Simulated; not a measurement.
# DyInRh: one candidate of a structure search, part 3 of 3

The task: take a trial cell of DyInRh to zero force and stress.

DFT PBE, scalar-relativistic, plane waves, PAW; 4f electrons in the core of a trivalent norm-conserving potential. The steps go on from the part before.

### 7 Variant: preconditioner kerker, ecutwfc left out

File input.yaml:

```yaml
crystal:
  lattice:
    - [4.6849980925, 0.0, 0.0]
    - [-2.3424990462, 4.0573273648, 0.0]
    - [0.0, 0.0, 3.4152859202]
  atoms:
    - { symbol: Dy, position: [0.6666666667, 0.3333333333, 0.0] }
    - { symbol: In, position: [0.0, 0.0, 0.5] }
    - { symbol: Rh, position: [0.3333333333, 0.6666666667, 0.5] }
kpoints:
  mp_grid: { grid: [12, 12, 14] }
hamiltonian:
  xc: pbe
  pseudopotentials:
    kind: paw
    paw: { Dy: "pseudopotentials/pbe/nc/lanthanide_3plus/Dy.nc.paw" }
scf:
  occupations: { method: gaussian, width: 0.1 }
  mixing: { preconditioner: kerker }
output:
  forces: true
  eigenvalues: true
  stress: true
```

Started as:

```console
$ dft run input.yaml --threads 1 --pin off --max-ram 2560MiB --backend cpu --events-out ev --progress --plain --runs-dir out
```

The program printed (excerpt; [...] marks lines left out):

```text
Warning: RAYON_NUM_THREADS=1 ignored (pool sized by the plan → 1); use --threads N
Dy: read from a norm-conserving record beside PAW files; such a site has no one-centre terms, and under a hybrid no exact exchange with its core (scaled_semilocal), whatever hamiltonian.pseudopotentials.frozen_core_exchange says
[...]
Pseudopotentials: kind: paw
Pseudopotential: Dy, nc, valence charge 11, recommended cutoff 625.861884 eV (normal), <dir>
[...]
Fermi energy:    13.717459 eV
[...]
--- Forces (eV/Å), atoms counted from 1 ---
  atom   1  Dy    -0.00000000    -0.00000000     0.00000000
  atom   2  In    -0.00000000     0.00000000     0.00000000
  atom   3  Rh    -0.00000000     0.00000000     0.00000000
[...]
--- Stress (GPa, compression-positive) ---
       -0.001513      -0.000000       0.000000
        0.000000      -0.001513       0.000000
        0.000000       0.000000       0.008993
  P = ⅓ Tr σ = 0.0020 GPa (0.020 kbar)
--- Band table (eV; the first three rows and the last of 152) ---
[... band rows left out ...]
[...]
```

Run time: 2.2 min. Hardware: 1 thread of Intel Xeon at 2.50GHz (Skylake/Cascade Lake), shared host; peak memory 0.6 GiB.

```tsv
run	ending	energy change	pressure (GPa)	gap (eV)	force (eV/Å)	cycles	time
step 6	converged	0	0.0	0.00	0.00	-	8.7 min
variant	converged	+0.1 meV/atom	0.0	0.00	0.00	11	2.2 min
```

Changing the mixing and cutoff leaves the energy as it was (+0.1 meV/atom).

### 8 Results

What follows sums up all 3 parts. Changes of volume or cell count from the first structure of part 1.

| quantity | value |
| --- | --- |
| symmetry at the end (tolerance 0.05 Å) | space group P-6m2 (No. 187) |
| conventional cell | a = 4.685 Å, b = 4.685 Å, c = 3.415 Å, α = 90.00°, β = 90.00°, γ = 120.00° |
| volume | 21.64 Å³/atom |
| energy over the elements | -0.55 eV/atom |
| gap on the mesh | none (metal) |

In words: The space group P-6m2 (No. 187) is kept, and the volume per atom shrinks by 1.7 % from the first guess. It lies below the elements, which doesn't yet make it stable: competing phases were not computed in this session. No finished test with a distortion of lower symmetry is shown, so the end may be a saddle point. Spin-orbit coupling is left out for Dy. The lanthanide's 4f electrons sit in the core of its potential, so it is trivalent by construction and shows no f bands or moments. Other magnetic orders were not searched.

